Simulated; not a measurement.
# YAlGe: what changed settings do

The task: vary one input for YAlGe at random, run each variation, and where one fails, undo its changes one group at a time.

Program: an electronic-structure code. Level of theory: DFT PBE, scalar-relativistic, plane waves, PAW for the reference; the trials change it, as their inputs show. These are calculated values, not measurements.

3 further runs of the same task are left out: 1 for a broken database entry, 2 that didn't finish.

## (1) The starting structure

Symmetry: Cmcm, No. 63, orthorhombic system. The conventional cell has a = 4.050 Å, b = 10.440 Å, c = 5.765 Å, α = 90.00°, β = 90.00°, γ = 90.00°. Around Y (site symmetry m2m) lie 5 Ge at 2.94 to 3.09 Å and 4 Al at 3.18 Å. Al (site symmetry 2/m) has 4 Ge at 2.72 Å and 2 Al at 2.88 Å as nearest neighbours. Ge (site symmetry m2m) has 4 Al at 2.72 Å and 5 Y at 2.94 to 3.09 Å as nearest neighbours.

Coordinates:

```cif
data_structure
_symmetry_space_group_name_H-M 'Cmcm'
_symmetry_Int_Tables_number 63
_cell_length_a 4.0504
_cell_length_b 10.4400
_cell_length_c 5.7646
_cell_angle_alpha 90.000
_cell_angle_beta 90.000
_cell_angle_gamma 90.000
_cell_volume 243.76
loop_
_atom_site_label
_atom_site_type_symbol
_atom_site_symmetry_multiplicity
_atom_site_Wyckoff_symbol
_atom_site_fract_x
_atom_site_fract_y
_atom_site_fract_z
_atom_site_occupancy
Y1 Y 4 c 0.00000 0.30990 0.25000 1
Al1 Al 4 a 0.00000 0.00000 0.00000 1
Ge1 Ge 4 c 0.50000 0.10580 0.25000 1
```

Source of the structure: the Crystallography Open Database. It is taken as it stands there.

## (2) The reference input

The input, input.yaml:

```yaml
crystal:
  lattice:
    - [2.0252, -5.22, 0.0]
    - [2.0252, 5.22, 0.0]
    - [0.0, 0.0, 5.7646]
  atoms:
    - { symbol: "Y", position: [0.6901, 0.3099, 0.75] }
    - { symbol: "Y", position: [0.3099, 0.6901, 0.25] }
    - { symbol: Al, position: [0.0, 0.0, 0.5] }
    - { symbol: Al, position: [0.0, 0.0, 0.0] }
    - { symbol: Ge, position: [0.3942, 0.6058, 0.75] }
    - { symbol: Ge, position: [0.6058, 0.3942, 0.25] }
basis:
  ecutwfc: 420
kpoints:
  mp_grid: { grid: [4, 4, 4] }
hamiltonian:
  xc: pbe
scf:
  occupations: { method: gaussian, width: 0.1 }
output:
  forces: true
  stress: true
  eigenvalues: true
```

Its results, from an earlier run: -2894.3948 eV/atom at zero smearing, pressure 0.70 GPa, largest force 0.077 eV/Å, no gap on the mesh, in 6 SCF cycles and 3.8 s.

Settings here are deliberately varied, not converged. Energies are extrapolated to zero smearing. Many trials also carry a cap on SCF cycles, which stays when other changes are undone.

## (3) Trial 1

input.yaml: that of step 2 with these lines changed.

```diff
@@ -13,9 +13,12 @@
 basis:
-  ecutwfc: 420
+  ecutwfc: 500
+  xc_grid: 1
 kpoints:
-  mp_grid: { grid: [4, 4, 4] }
+  mp_grid: { kspacing: 0.72 }
 hamiltonian:
-  xc: pbe
+  xc: r2scan
 scf:
-  occupations: { method: gaussian, width: 0.1 }
+  occupations: { method: gaussian }
+  algorithm: density_mixing
+  max_iter: 55
 output:
```

Started as:

```bash
$ dft run input.yaml --threads 1 --pin off --max-ram 1331MiB --backend cpu --events-out ev --progress --plain --runs-dir out
```

Output, shortened:

```text
Warning: RAYON_NUM_THREADS=1 ignored (pool sized by the plan → 1); use --threads N
[...]
Pseudopotentials: kind: paw
Pseudopotential: Y, paw, valence charge 11, recommended cutoff 500 eV (meta_gga), Y.paw
Pseudopotential: Al, paw, valence charge 3, recommended cutoff 500 eV (meta_gga), Al.paw
Pseudopotential: Ge, paw, valence charge 14, recommended cutoff 500 eV (meta_gga), Ge.paw
Functional definition: r2SCAN
[...]
Crystal: 6 atoms, lattice volume = 121.881 Å³
Basis set: ecut = 500 eV, 3097 PW (Γ)
Bands: 34, of which v1, the nominal top of the filled ones, is band 28 counted from 1 (27 counted from 0)
Symmetry: 8 space group operations
Space group: Cmcm (ITA 63), of the structure as read, at distance tolerance 5.0e-5 Å
k-points: 8 of 18
[...]
SCF iter   1: F=—  HF=-17410.391451 eV  |F-HF|=—  |Δ(HF+E_count)|=         —  Δρ=7.31e-3  dr2=1.17e-1  dr2_τ=2.23e-2  ethr=1.77e-3  ⟨swp⟩=6.1  Hψ=1065  notcnv=0
[...]
SCF iter   8: F=-17410.488557 eV  HF=-17410.488557 eV  |F-HF|=8.42e-9  |Δ(HF+E_count)|=   1.82e-7  Δρ=1.69e-6  dr2=4.30e-9  dr2_τ=1.95e-10  ethr=1.79e-10  ⟨swp⟩=7.9  Hψ=1066  notcnv=0
[...]
SCF converged after 8 iterations
Free energy (F): -17410.488557 eV
[...]
E sigma→0 (E₀):  -17410.482288 eV
Entropy (-TS):   -0.012539 eV (-2.090 meV/atom)
Fermi energy:    10.803944 eV
[...]
--- Forces (eV/Å), atoms counted from 1 ---
  atom   1  Y      0.00000000     0.20341568     0.00000000
  atom   2  Y      0.00000000    -0.20341568     0.00000000
  atom   3  Al    -0.00000000     0.00000000     0.00000000
  atom   4  Al     0.00000000     0.00000000     0.00000000
  atom   5  Ge     0.00000000    -0.20047346     0.00000000
  atom   6  Ge     0.00000000     0.20047346     0.00000000
[...]
--- Stress (GPa, compression-positive) ---
        1.941361       0.000000       0.000000
        0.000000      -1.298284       0.000000
        0.000000       0.000000      -2.627440
  P = ⅓ Tr σ = -0.6615 GPa (-6.615 kbar)
--- Band table (eV; the first three rows and the last of 8) ---
[...]
```

Run time: 3.9 s. Hardware: 1 thread of an x86-64 CPU, shared host; peak memory 0.52 GiB.

The run converges in 8 SCF iterations on 8 irreducible k-points: pressure -0.66 GPa, largest force 0.203 eV/Å, no gap on the mesh.

## (4) Trial 2

The input, input.yaml:

```yaml
crystal:
  lattice:
    - [2.0252, -5.22, 0.0]
    - [2.0252, 5.22, 0.0]
    - [0.0, 0.0, 5.7646]
  atoms:
    - { symbol: "Y", position: [0.6901, 0.3099, 0.75], spin: -1.0 }
    - { symbol: "Y", position: [0.3099, 0.6901, 0.25], spin: 1.0 }
    - { symbol: Al, position: [0.0, 0.0, 0.5] }
    - { symbol: Al, position: [0.0, 0.0, 0.0] }
    - { symbol: Ge, position: [0.3942, 0.6058, 0.75] }
    - { symbol: Ge, position: [0.6058, 0.3942, 0.25] }
basis: {}
kpoints:
  mp_grid: { grid: [1, 3, 2] }
hamiltonian:
  xc: r2scan
  dispersion: none
scf:
  occupations: { method: gaussian, width: 0.1 }
  lower_state_search: "off"
  n_extra_bands: 0
  max_iter: 60
output:
  forces: true
  stress: true
  eigenvalues: true
  populations: true
magnetization:
  spin_polarized: true
```

Started as:

```bash
$ dft run input.yaml --threads 1 --pin off --max-ram 1331MiB --backend cpu --events-out ev --progress --plain --runs-dir out
```

Output:

```text
Error: inconsistent input (scf.n_extra_bands, scf.occupations.method): n_bands = 28 leaves no empty band above the 28 bands per channel that the deck's 56 electrons occupy, and the occupations search for the Fermi level (a smearing at a finite width, or tetrahedra): a level found among occupied bands alone can fill a metal as an insulator; raise scf.n_extra_bands until at least 29 bands are solved (omitted, it auto-derives to 35) (see scf.n_extra_bands in the input reference)
```

Wall time 0.26 s (1 thread, shared host); peak memory 0.12 GiB.

The program refuses the input.

## (5) Trial 2, with the band count set back

input.yaml: that of step 4 with these lines changed.

```diff
@@ -21,3 +21,2 @@
   lower_state_search: "off"
-  n_extra_bands: 0
   max_iter: 60
```

Started as:

```bash
$ dft run input.yaml --threads 1 --pin off --max-ram 1331MiB --backend cpu --events-out ev --progress --plain --runs-dir out
```

Output:

```text
Warning: crystal.symmetry: narrowed to the stabiliser of the k-point mesh — unitary ops 4 → 2; excluded 2 operations that carry a point of the 1×3×2 mesh (shift [0, 0, 0]) off the mesh (the run samples exactly the mesh kpoints.mp_grid names, as under crystal.symmetry.detect: false, and its converged state has the mesh's symmetry, not the crystal's; ε∞, the Born charges and the force constants of a linear response (`dielectric:` by the response, `phonons.method: dfpt`) are averaged over those of the crystal's operations that the state keeps within a tolerance, where `mesh_tensors`, `unaveraged_element` or `gamma_mean_max_change_ev_ang2` stands beside them; a row that `dielectric.field_direction` solves alone is averaged likewise, with nothing beside; a Γ-centred mesh of equal divisions is mapped onto itself by every operation and keeps the whole group, as does a half-shifted one under kpoints.further_shifts: images)
Warning: RAYON_NUM_THREADS=1 ignored (pool sized by the plan → 1); use --threads N
Engine: dft, x86_64-unknown-linux-gnu
Pseudopotentials: kind: paw
Pseudopotential: Y, paw, valence charge 11, recommended cutoff 500 eV (meta_gga), Y.paw
Pseudopotential: Al, paw, valence charge 3, recommended cutoff 500 eV (meta_gga), Al.paw
Pseudopotential: Ge, paw, valence charge 14, recommended cutoff 500 eV (meta_gga), Ge.paw
Functional definition: r2SCAN
  parameter k0 = 0.174
  parameter k1 = 0.065
  parameter a1 = 4.9479
  exchange = r2scan_x(k0 = k0, k1 = k1, a1 = a1)
  correlation = r2scan_c
Crystal: 6 atoms, lattice volume = 121.881 Å³
Basis set: ecut = 500 eV, 3097 PW (Γ), exchange–correlation on 180×180×180 points (64 copies of the dense FFT grid, shifted against one another)
Bands: 35, of which v1, the nominal top of the filled ones, is band 28 counted from 1 (27 counted from 0)
Symmetry: 2 space group operations
k-points: 4 of 6 (time reversal used)
Non-local potential: Y, projectors of the file, l = 0: 3, l = 1: 2, l = 2: 2, l = 3: 1
Non-local potential: Al, projectors of the file, l = 0: 2, l = 1: 2, l = 2: 1
Non-local potential: Ge, projectors of the file, l = 0: 2, l = 1: 2, l = 2: 3, l = 3: 1
PAW form: soft (Blöchl's): semilocal exchange-correlation on the pseudo side does not see the compensation charge
PAW frozen core: Y, regenerated for the run's functional (the file was generated under x = pbe(κ = 0.804, μ = 0.2195149727645171), c = pbe(β = 0.06672455060314922))
PAW frozen core: Al, regenerated for the run's functional (the file was generated under x = pbe(κ = 0.804, μ = 0.2195149727645171), c = pbe(β = 0.06672455060314922))
PAW frozen core: Ge, regenerated for the run's functional (the file was generated under x = pbe(κ = 0.804, μ = 0.2195149727645171), c = pbe(β = 0.06672455060314922))
PAW one-centre angular grid: Y, 590 points (default); XC on 160 Gauss nodes
PAW one-centre angular grid: Al, 302 points (default); XC on 160 Gauss nodes
PAW one-centre angular grid: Ge, 590 points (default); XC on 160 Gauss nodes
Initial density: superposition of atomic densities (chi_scale 0.1, normalization cell, long waves kept (reshape's long-wave potential 0.00 eV rms))
Starting moments: Σ|m| = 2 μB on 2 of 6 sites
Initial wavefunctions: pseudopotential atomic-orbital guess
Functional: x = r2scan, c = r2scan; τ floored in thin density (d = 2e-4 eV/Å³)
SCF iter   1: F=-17409.768795 eV  HF=-17410.802187 eV  |F-HF|=1.03e0  |Δ(HF+E_count)|=         —  Δρ=2.77e-2 (↑2.77e-2 ↓2.77e-2)  dr2=2.39e0  dr2_τ=5.65e-2  dr2_m=5.22e-1  M=-0.000 μB ∫|m|=0.388 μB  β_m=0.30  ethr=3.10e-3  ⟨swp⟩=5.5  Hψ=1121  notcnv=0
preconditioner: auto → Resta (q_TF=auto, 2.397 Å⁻¹)  ε∞=2.8  [insulator: Δε(μ)=0.601 eV  Ē_g=18.086 eV  σ=0.100 eV  W_gap=1.00  n_scr=26 (ndim 8)  ℏωp=24.3 eV  f_vac=0.000  D(μ)=0.00/eV (n_scr^D=0)  ε∞_Penn≈2.8]
spin=Collinear: Resta preconditioning applied to the charge; magnetization (m = ρ↑ − ρ↓) channel mixes plain (no charge-response kernel on spin).
SCF iter   2: F=-17410.762381 eV  HF=-17410.820545 eV  |F-HF|=5.82e-2  |Δ(HF+E_count)|=   1.84e-2  Δρ=1.96e-2 (↑1.96e-2 ↓1.96e-2)  dr2=7.56e-1  dr2_τ=5.22e-3  dr2_m=2.77e-1  M=-0.000 μB ∫|m|=0.309 μB  β_m=0.30  ethr=3.10e-3  ⟨swp⟩=2.5  Hψ=534  notcnv=0  defer=14  κ⁻¹=1.0e0(r=1)
SCF iter   3: F=-17410.975196 eV  HF=-17410.864200 eV  |F-HF|=1.11e-1  |Δ(HF+E_count)|=   4.37e-2  Δρ=1.29e-2 (↑1.29e-2 ↓1.29e-2)  dr2=1.52e-1  dr2_τ=2.24e-3  dr2_m=1.47e-1  M=-0.000 μB ∫|m|=0.244 μB  β_m=0.30  ethr=1.35e-3  ⟨swp⟩=2.0  Hψ=402  notcnv=0  defer=14  κ⁻¹=2.0e-2(r=2)
SCF iter   4: F=-17410.990697 eV  HF=-17410.945063 eV  |F-HF|=4.56e-2  |Δ(HF+E_count)|=   8.09e-2  Δρ=8.40e-3 (↑8.40e-3 ↓8.40e-3)  dr2=1.68e-2  dr2_τ=8.32e-4  dr2_m=7.71e-2  M=-0.000 μB ∫|m|=0.202 μB  β_m=0.30  ethr=2.71e-4  ⟨swp⟩=2.0  Hψ=548  notcnv=0  defer=14  κ⁻¹=9.4e-4(r=3)
SCF iter   5: F=-17410.999992 eV  HF=-17410.971744 eV  |F-HF|=2.82e-2  |Δ(HF+E_count)|=   2.67e-2  Δρ=6.03e-3 (↑6.03e-3 ↓6.03e-3)  dr2=1.08e-3  dr2_τ=4.37e-4  dr2_m=4.04e-2  M=-0.000 μB ∫|m|=0.171 μB  β_m=0.30  ethr=2.99e-5  ⟨swp⟩=2.0  Hψ=406  notcnv=0  defer=14  κ⁻¹=6.4e-4(r=4)
SCF iter   6: F=-17411.002460 eV  HF=-17410.986318 eV  |F-HF|=1.61e-2  |Δ(HF+E_count)|=   1.46e-2  Δρ=4.38e-3 (↑4.38e-3 ↓4.38e-3)  dr2=4.85e-4  dr2_τ=2.10e-4  dr2_m=2.13e-2  M=0.000 μB ∫|m|=0.144 μB  β_m=0.30  ethr=1.93e-6  ⟨swp⟩=2.0  Hψ=506  notcnv=0  defer=14  κ⁻¹=4.8e-5(r=5)
SCF iter   7: F=-17411.003701 eV  HF=-17410.994754 eV  |F-HF|=8.95e-3  |Δ(HF+E_count)|=   8.44e-3  Δρ=3.19e-3 (↑3.19e-3 ↓3.19e-3)  dr2=4.82e-5  dr2_τ=1.08e-4  dr2_m=1.13e-2  M=0.000 μB ∫|m|=0.121 μB  β_m=0.30  ethr=8.65e-7  ⟨swp⟩=2.0  Hψ=522  notcnv=0  defer=14
Mixer restart at iter 7: flushing history
spin-set hold released at iteration 7 (site moments contracting): the magnetisation degrees of freedom join the quasi-Newton model from the next iteration; the mixer history was flushed
SCF iter   8: F=-17411.004335 eV  HF=-17410.999269 eV  |F-HF|=5.07e-3  |Δ(HF+E_count)|=   4.52e-3  Δρ=2.33e-3 (↑2.33e-3 ↓2.33e-3)  dr2=2.30e-5  dr2_τ=5.41e-5  dr2_m=6.04e-3  M=0.000 μB ∫|m|=0.103 μB  β_m=0.30  ethr=8.60e-8  ⟨swp⟩=2.1  Hψ=501  notcnv=0  defer=14  κ⁻¹=1.0e0(r=1)
SCF iter   9: F=-17411.005507 eV  HF=-17411.005239 eV  |F-HF|=2.68e-4  |Δ(HF+E_count)|=   5.97e-3  Δρ=1.93e-4 (↑1.93e-4 ↓1.93e-4)  dr2=3.58e-6  dr2_τ=3.26e-7  dr2_m=4.03e-5  M=-0.000 μB ∫|m|=0.047 μB  β_m=0.30  ethr=4.10e-8  ⟨swp⟩=3.0  Hψ=570  notcnv=0  defer=14  κ⁻¹=3.5e-4(r=2)
SCF iter  10: F=-17411.005619 eV  HF=-17411.005454 eV  |F-HF|=1.65e-4  |Δ(HF+E_count)|=   2.15e-4  Δρ=1.46e-4 (↑1.46e-4 ↓1.46e-4)  dr2=9.63e-7  dr2_τ=1.93e-7  dr2_m=2.38e-5  M=0.000 μB ∫|m|=0.038 μB  β_m=0.30  ethr=6.40e-9  ⟨swp⟩=3.0  Hψ=560  notcnv=0  defer=14  κ⁻¹=2.1e-4(r=3)
SCF iter  11: F=-17411.005758 eV  HF=-17411.005725 eV  |F-HF|=3.23e-5  |Δ(HF+E_count)|=   2.71e-4  Δρ=6.52e-5 (↑6.52e-5 ↓6.52e-5)  dr2=6.81e-7  dr2_τ=2.93e-8  dr2_m=4.56e-6  M=0.000 μB ∫|m|=0.018 μB  β_m=0.30  ethr=1.72e-9  ⟨swp⟩=3.8  Hψ=644  notcnv=0  defer=14  κ⁻¹=8.4e-5(r=4)
SCF iter  12: F=-17411.005796 eV  HF=-17411.005791 eV  |F-HF|=4.90e-6  |Δ(HF+E_count)|=   6.59e-5  Δρ=2.44e-5 (↑2.44e-5 ↓2.44e-5)  dr2=2.07e-7  dr2_τ=5.32e-9  dr2_m=6.30e-7  M=0.000 μB ∫|m|=0.006 μB  β_m=0.30  ethr=1.22e-9  ⟨swp⟩=3.8  Hψ=636  notcnv=0  defer=14  κ⁻¹=3.5e-6(r=5)
```

It took 30 s on 1 thread of an x86-64 CPU, shared host.

The run hit its time limit, so its numbers aren't used.

The trial was not followed further.

## (6) Trial 3

input.yaml: that of step 2 with these lines changed.

```diff
@@ -19,3 +19,3 @@
 scf:
-  occupations: { method: gaussian, width: 0.1 }
+  occupations: { method: cold }
 output:
```

Started as:

```bash
$ dft run input.yaml --threads 1 --pin off --max-ram 1331MiB --backend cpu --events-out ev --progress --plain --runs-dir out
```

Output, shortened:

```text
[...]
SCF converged after 6 iterations
Stability not checked: this state was not tested for a lower state beside it, because cold or Methfessel-Paxton smearing, or corrected tetrahedra, fill the levels in a way that the test cannot read (fill_not_monotonic; see scf.lower_state_search)
Free energy (F): -17366.368514 eV
[...]
E sigma→0 (E₀):  -17366.367311 eV
Entropy (-TS):   -0.003609 eV (-0.602 meV/atom)
Fermi energy:    10.563429 eV
[...]
--- Forces (eV/Å), atoms counted from 1 ---
  atom   1  Y      0.00000000     0.04349433     0.00000000
  atom   2  Y      0.00000000    -0.04349433     0.00000000
  atom   3  Al     0.00000000     0.00000000     0.00000000
  atom   4  Al     0.00000000     0.00000000     0.00000000
  atom   5  Ge     0.00000000    -0.08170138     0.00000000
  atom   6  Ge     0.00000000     0.08170138     0.00000000
[...]
--- Stress (GPa, compression-positive) ---
        1.503696       0.000000       0.000000
        0.000000       0.134391       0.000000
        0.000000       0.000000       0.421552
  P = ⅓ Tr σ = 0.6865 GPa (6.865 kbar)
--- Band table (eV; the first three rows and the last of 21) ---
[...]
```

Wall time 3.7 s (1 thread of an x86-64 CPU, shared host); peak memory 0.51 GiB.

The run converges in 6 SCF iterations on 21 irreducible k-points: energy 0.25 meV per atom above the reference, pressure 0.69 GPa, largest force 0.082 eV/Å, no gap on the mesh.

## (7) Trial 4

input.yaml: that of step 2 with these lines changed.

```diff
@@ -2,5 +2,5 @@
   lattice:
-    - [2.0252, -5.22, 0.0]
-    - [2.0252, 5.22, 0.0]
-    - [0.0, 0.0, 5.7646]
+    - [1.9244073841, -4.9602046935, 0.0]
+    - [1.9244073841, 4.9602046935, 0.0]
+    - [0.0, 0.0, 5.4777003785]
   atoms:
@@ -13,3 +13,4 @@
 basis:
-  ecutwfc: 420
+  ecutwfc: "0.4 keV"
+  precision: f64
 kpoints:
@@ -18,4 +19,9 @@
   xc: pbe
+  hubbard: { sites: [{ species: "Y", l: d, u: 6.9, j: 0.68 }] }
+  dispersion: d3bjatm
 scf:
   occupations: { method: gaussian, width: 0.1 }
+  mixing: { beta: 0.31, globalisation: backtrack }
+  initial_density: { chi_scale: 0, normalization: atom }
+  max_iter: 52
 output:
```

Started as:

```bash
$ dft run input.yaml --threads 1 --pin off --max-ram 1331MiB --backend cpu --events-out ev --progress --plain --runs-dir out
```

Output:

```text
Error: YAML parse error: error: line 14 column 12: unknown unit factor `keV`
  --> <input>:14:12
   |
12 |     - { symbol: Ge, position: [0.6058, 0.3942, 0.25] }
13 | basis:
14 |   ecutwfc: "0.4 keV"
   |            ^ unknown unit factor `keV`
15 |   precision: f64
16 | kpoints:
   |
```

Wall time 0.02 s (1 thread, shared host); peak memory 0.04 GiB.

The program refuses the input.

The trial was not followed further.

## (8) Trial 5

input.yaml: that of step 2 with these lines changed.

```diff
@@ -16,4 +16,6 @@
   mp_grid: { grid: [4, 4, 4] }
+  band_path: { path: [[0, 0, 0], [0.5, 0, 0], [0.5, 0.5, 0.5]], npoints: 8 }
 hamiltonian:
   xc: pbe
+  dispersion: d3bj
 scf:
```

Started as:

```bash
$ dft run input.yaml --threads 1 --pin off --max-ram 1331MiB --backend cpu --events-out ev --progress --plain --runs-dir out
```

Output, shortened:

```text
Warning: RAYON_NUM_THREADS=1 ignored (pool sized by the plan → 1); use --threads N
[...]
Pseudopotentials: kind: paw
Pseudopotential: Y, paw, valence charge 11, recommended cutoff 420 eV (normal), Y.paw
Pseudopotential: Al, paw, valence charge 3, recommended cutoff 420 eV (normal), Al.paw
Pseudopotential: Ge, paw, valence charge 14, recommended cutoff 420 eV (normal), Ge.paw
Functional definition: PBE
[...]
Crystal: 6 atoms, lattice volume = 121.881 Å³
Basis set: ecut = 420 eV, 2401 PW (Γ), exchange–correlation on 80×80×80 points (8 copies of the dense FFT grid, shifted against one another)
Bands: 34, of which v1, the nominal top of the filled ones, is band 28 counted from 1 (27 counted from 0)
Symmetry: 8 space group operations
Space group: Cmcm (ITA 63), of the structure as read, at distance tolerance 5.0e-5 Å
k-points: 21 of 64
[...]
SCF iter   6: F=-17368.619006 eV  HF=-17368.619006 eV  |F-HF|=3.56e-9  |Δ(HF+E_count)|=   2.05e-7  Δρ=4.49e-6  dr2=2.10e-8  ethr=1.79e-10  ⟨swp⟩=7.8  Hψ=2757  notcnv=0
[...]
NSCF: frozen V_eff on 17 k-points
SCF converged after 6 iterations
Free energy (F): -17368.619006 eV
[...]
E sigma→0 (E₀):  -17368.613113 eV
Entropy (-TS):   -0.011786 eV (-1.964 meV/atom)
Fermi energy:    10.559834 eV
[...]
--- Forces (eV/Å), atoms counted from 1 ---
  atom   1  Y      0.00000000     0.04682074     0.00000000
  atom   2  Y      0.00000000    -0.04682074     0.00000000
  atom   3  Al     0.00000000     0.00000000     0.00000000
  atom   4  Al     0.00000000     0.00000000     0.00000000
  atom   5  Ge     0.00000000    -0.07046444     0.00000000
  atom   6  Ge     0.00000000     0.07046444     0.00000000
[...]
--- Stress (GPa, compression-positive) ---
       -1.558509       0.000000       0.000000
        0.000000      -2.842683       0.000000
        0.000000       0.000000      -2.652946
  P = ⅓ Tr σ = -2.3514 GPa (-23.514 kbar)
--- Band table (eV; the first three rows and the last of 21) ---
[...]
```

Wall time 5.2 s (1 thread of an x86-64 CPU, shared host); peak memory 0.51 GiB.

The run converges in 6 SCF iterations on 21 irreducible k-points: pressure -2.35 GPa, largest force 0.070 eV/Å, no gap on the mesh.

## (9) Trial 6

input.yaml: that of step 2 with these lines changed.

```diff
@@ -13,9 +13,12 @@
 basis:
-  ecutwfc: 420
+  ecutwfc: 300
 kpoints:
-  mp_grid: { grid: [4, 4, 4] }
+  mp_grid: { grid: [1, 1, 1], shift: [0.5, 0.5, 0] }
 hamiltonian:
   xc: pbe
+  dispersion: d3bjatm
 scf:
-  occupations: { method: gaussian, width: 0.1 }
+  occupations: { method: tetrahedron_uncorrected }
+  sigma: 0.05
+  max_iter: 85
 output:
```

Started as:

```bash
$ dft run input.yaml --threads 1 --pin off --max-ram 1331MiB --backend cpu --events-out ev --progress --plain --runs-dir out
```

Output:

```text
Error: YAML parse error: error: line 22 column 3: unknown field `sigma`, expected one of max_iter, algorithm, n_extra_bands, self_checks, convergence, lower_state_search, omitted_lower_state_checks, lower_solution_reach, mixing, occupations, eigensolver, initial_density, exx
  --> <input>:22:3
   |
20 | scf:
21 |   occupations: { method: tetrahedron_uncorrected }
22 |   sigma: 0.05
   |   ^ unknown field `sigma`, expected one of max_iter, algorithm, n_extra_bands, self_checks, convergence, lower_state_search, omitted_lower_state_checks, lower_solution_reach, mixing, occupations, eigensolver, initial_density, exx
23 |   max_iter: 85
24 | output:
   |
```

It took 0.02 s on 1 thread, shared host; peak memory 0.04 GiB.

The program refuses the input.

(Continued in part 2 of 2.)
